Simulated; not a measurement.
This script for a relaxation of cell and ions of Mg, space group P6_3/mmc with the Python package of the program (0.2.0) holds a mistake.

Input file `mg.cif`:
```cif
data_Mg
_cell_length_a 3.209300
_cell_length_b 3.209300
_cell_length_c 5.210300
_cell_angle_alpha 90.00000
_cell_angle_beta 90.00000
_cell_angle_gamma 120.00000
_symmetry_space_group_name_H-M 'P 1'
_symmetry_Int_Tables_number 1
loop_
_symmetry_equiv_pos_as_xyz
'x, y, z'
loop_
_atom_site_label
_atom_site_type_symbol
_atom_site_fract_x
_atom_site_fract_y
_atom_site_fract_z
Mg1 Mg    0.333333    0.666667    0.250000
Mg2 Mg    0.666667    0.333333    0.750000
```

The script, `vcrelax.py`:
```python
# -*- coding: utf-8 -*-
"""Relax cell and ions of Mg."""

import dft
from ase import Atoms
from ase.data import atomic_numbers
from ase.io import write
from ase.io import read
import matplotlib.pyplot as plt
import numpy as np
import spglib

def edges_and_angles(cell):
    cell = np.asarray(cell)
    a, b, c = np.linalg.norm(cell, axis=1)
    cosines = cell[1] @ cell[2] / (b * c), cell[0] @ cell[2] / (a * c), cell[0] @ cell[1] / (a * b)
    return (a, b, c, *np.degrees(np.arccos(cosines)))

atoms = read("mg.cif")
mg = dft.Crystal.from_ase(atoms)

# a pressure is positive in compression
job = (
    mg.calculation()
    .occupations("cold", width=0.1)
    .functional("pbe")
    .basis(16 * dft.Ha)
    .kpoints(9, 9, 5)
    .relax(force_tolerance=0.02, max_steps=30, steps=0.05, pressure=20)
)
steps = []


def follow(event):
    if event["event"] != "relax_step":
        return
    row = event["data"]
    steps.append(row)
    print(f"step {row['step']:3d}  E = {row['lagrangian_ev']:.5f} eV  largest force component = {row['allowed_force_max_ev_ang']:.4f} eV/A  P = {row['pressure_gpa']:.3f} GPa")


outcome = job.session().plan(threads=1).execute(on_event=follow)
report = outcome.report

first, last = steps[0], steps[-1]
symbols = [site.symbol for site in outcome.lattice.sites]
print(f"energy gained {first['lagrangian_ev'] - last['lagrangian_ev']:.4f} eV in {len(steps) - 1} steps")
for label, vectors in (("before", first["cell_ang"]), ("after", outcome.lattice.cell_ang)):
    print(label, "a b c (A) {:.4f} {:.4f} {:.4f}  angles {:.2f} {:.2f} {:.2f}".format(*edges_and_angles(vectors)), f" V = {abs(np.linalg.det(vectors)):.3f} A^3")
print("final stress xx yy zz (GPa, compression positive):", np.round(np.diag(report["stress_gpa"]), 3) + 0.0)

fractions = [site.position_frac for site in outcome.lattice.sites]
numbers = [atomic_numbers[s] for s in symbols]
for tolerance in (1e-3, 1e-2, 1e-1):
    print(f"space group at {tolerance} A:", spglib.get_spacegroup((outcome.lattice.cell_ang, fractions, numbers), symprec=tolerance))

print("atom   start x y z (A)              end x y z (A)")
for symbol, a, b in zip(symbols, first["positions_ang"], last["positions_ang"]):
    print(f"{symbol:3s}", " ".join(f"{v:8.4f}" for v in a), "  ", " ".join(f"{v:8.4f}" for v in b))

fig, (top, bottom) = plt.subplots(2, 1, sharex=True, figsize=(4.5, 4))
top.plot([s["lagrangian_ev"] - last["lagrangian_ev"] for s in steps], "o-")
top.set_ylabel("E - E(final) (eV)")
bottom.semilogy([max(s["allowed_force_max_ev_ang"], 1e-6) for s in steps], "s-")
bottom.set(xlabel="step", ylabel="largest force (eV/A)")
fig.tight_layout()
fig.savefig("relax.png", dpi=100)

relaxed = Atoms(symbols, positions=[site.position_ang for site in outcome.lattice.sites], cell=outcome.lattice.cell_ang, pbc=True)
write("relaxed.cif", relaxed, format="cif")

print(f"free energy      {report['free_energy_ev']:.5f} eV")
print(f"per atom         {report['free_energy_ev'] / len(outcome.lattice.sites):.5f} eV")
print(f"SCF iterations   {report['n_iterations']}  (converged: {report['converged']})")
```

`python vcrelax.py` gives:
```text
Traceback (most recent call last):
  File "vcrelax.py", line 29, in <module>
    .relax(force_tolerance=0.02, max_steps=30, steps=0.05, pressure=20)
     ~~~~~^^^^^^^^^^^^^^^^^^^^^^^^^^^^^^^^^^^^^^^^^^^^^^^^^^^^^^^^^^^^^
TypeError: RelaxStep.relax() got an unexpected keyword argument 'steps'. Did you mean 'stress'?
```

Find the fault and give the corrected script.

The correction:

```diff
--- before
+++ after
@@ -28,3 +28,3 @@
     .kpoints(9, 9, 5)
-    .relax(force_tolerance=0.02, max_steps=30, steps=0.05, pressure=20)
+    .relax(force_tolerance=0.02, max_steps=30, pressure=20)
 )
```

With that change:

`python vcrelax.py` gives:
```text
DeckWarning: the atoms were moved onto the symmetric positions of the space group found under crystal.symmetry.tolerance 1.0e-5 (fractional; no operation is sought that the atoms, as they stand in a round, miss by more than twice it, and no atom is moved by [...]
step   1  E = -3847.59813 eV  largest force component = 0.0000 eV/A  P = -0.507 GPa
step   2  E = -3847.49535 eV  largest force component = 0.0000 eV/A  P = 6.468 GPa
step   3  E = -3847.08112 eV  largest force component = 0.0000 eV/A  P = 18.386 GPa
step   4  E = -3847.00355 eV  largest force component = 0.0000 eV/A  P = 20.316 GPa
step   5  E = -3847.01626 eV  largest force component = 0.0000 eV/A  P = 20.002 GPa
step   6  E = -3847.01669 eV  largest force component = 0.0000 eV/A  P = 19.992 GPa
step   7  E = -3847.01620 eV  largest force component = 0.0000 eV/A  P = 19.993 GPa
energy gained -0.5819 eV in 6 steps
before a b c (A) 3.2093 3.2093 5.2103  angles 90.00 90.00 120.00  V = 46.474 A^3
after a b c (A) 2.8824 2.8824 4.7046  angles 90.00 90.00 120.00  V = 33.851 A^3
final stress xx yy zz (GPa, compression positive): [19.986 19.986 20.007]
space group at 0.001 A: P6_3/mmc (194)
space group at 0.01 A: P6_3/mmc (194)
space group at 0.1 A: P6_3/mmc (194)
atom   start x y z (A)              end x y z (A)
Mg    0.0000   1.8529   1.3026      0.0000   1.6642   1.1761
Mg    1.6047   0.9264   3.9077      1.4412   0.8321   3.5284
free energy      -3847.01620 eV
per atom         -1923.50810 eV
SCF iterations   4  (converged: True)
```
(Warnings from the package without file and line, shortened.)

`relaxed.cif`, as written:
```cif
data_image0
_chemical_formula_structural       Mg2
_chemical_formula_sum              "Mg2"
_cell_length_a       2.8824243517725887
_cell_length_b       2.8824243517725883
_cell_length_c       4.7045997325502995
_cell_angle_alpha    90.0
_cell_angle_beta     90.0
_cell_angle_gamma    119.99999999999999

_space_group_name_H-M_alt    "P 1"
_space_group_IT_number       1

loop_
  _space_group_symop_operation_xyz
  'x, y, z'

loop_
  _atom_site_type_symbol
  _atom_site_label
  _atom_site_symmetry_multiplicity
  _atom_site_fract_x
  _atom_site_fract_y
  _atom_site_fract_z
  _atom_site_occupancy
  Mg  Mg1       1.0  0.33333333333333337  0.6666666666666667  0.25  1.0000
  Mg  Mg2       1.0  0.6666666666666666  0.33333333333333337  0.75  1.0000
```

Caveats:
- Absolute energies stand on the zero of these potentials, so only differences at equal settings mean something.
- Forces vanish by symmetry, so the ions can't move, and the end may be a saddle.
- Part of the cell is held or a pressure is applied, so the end point needn't be the zero-pressure lattice.
- At a fixed pressure a relaxation lowers the enthalpy F + PV, while F alone can rise.
- The mesh is modest for a metal, so energies can be off by several to tens of meV an atom and pressures by half a GPa or more; differences at equal mesh fare better.
- Energies along a relaxation are free energies. Rows at an unchanged volume are solved on a plane-wave basis chosen afresh for that cell, so the energy jumps there and such rows are no steps of the walk.
- Symmetry holds the cell in this phase, whether or not it is the stable one at this pressure.
- Finished in 6 s on 1 thread of Arm Neoverse V2, with other jobs on the host, peak memory 0.44 GiB.

(A comment or docstring line of the script was reworded after the run, the code is as it ran; lines on the test bed's own set-up are left out of the output.)
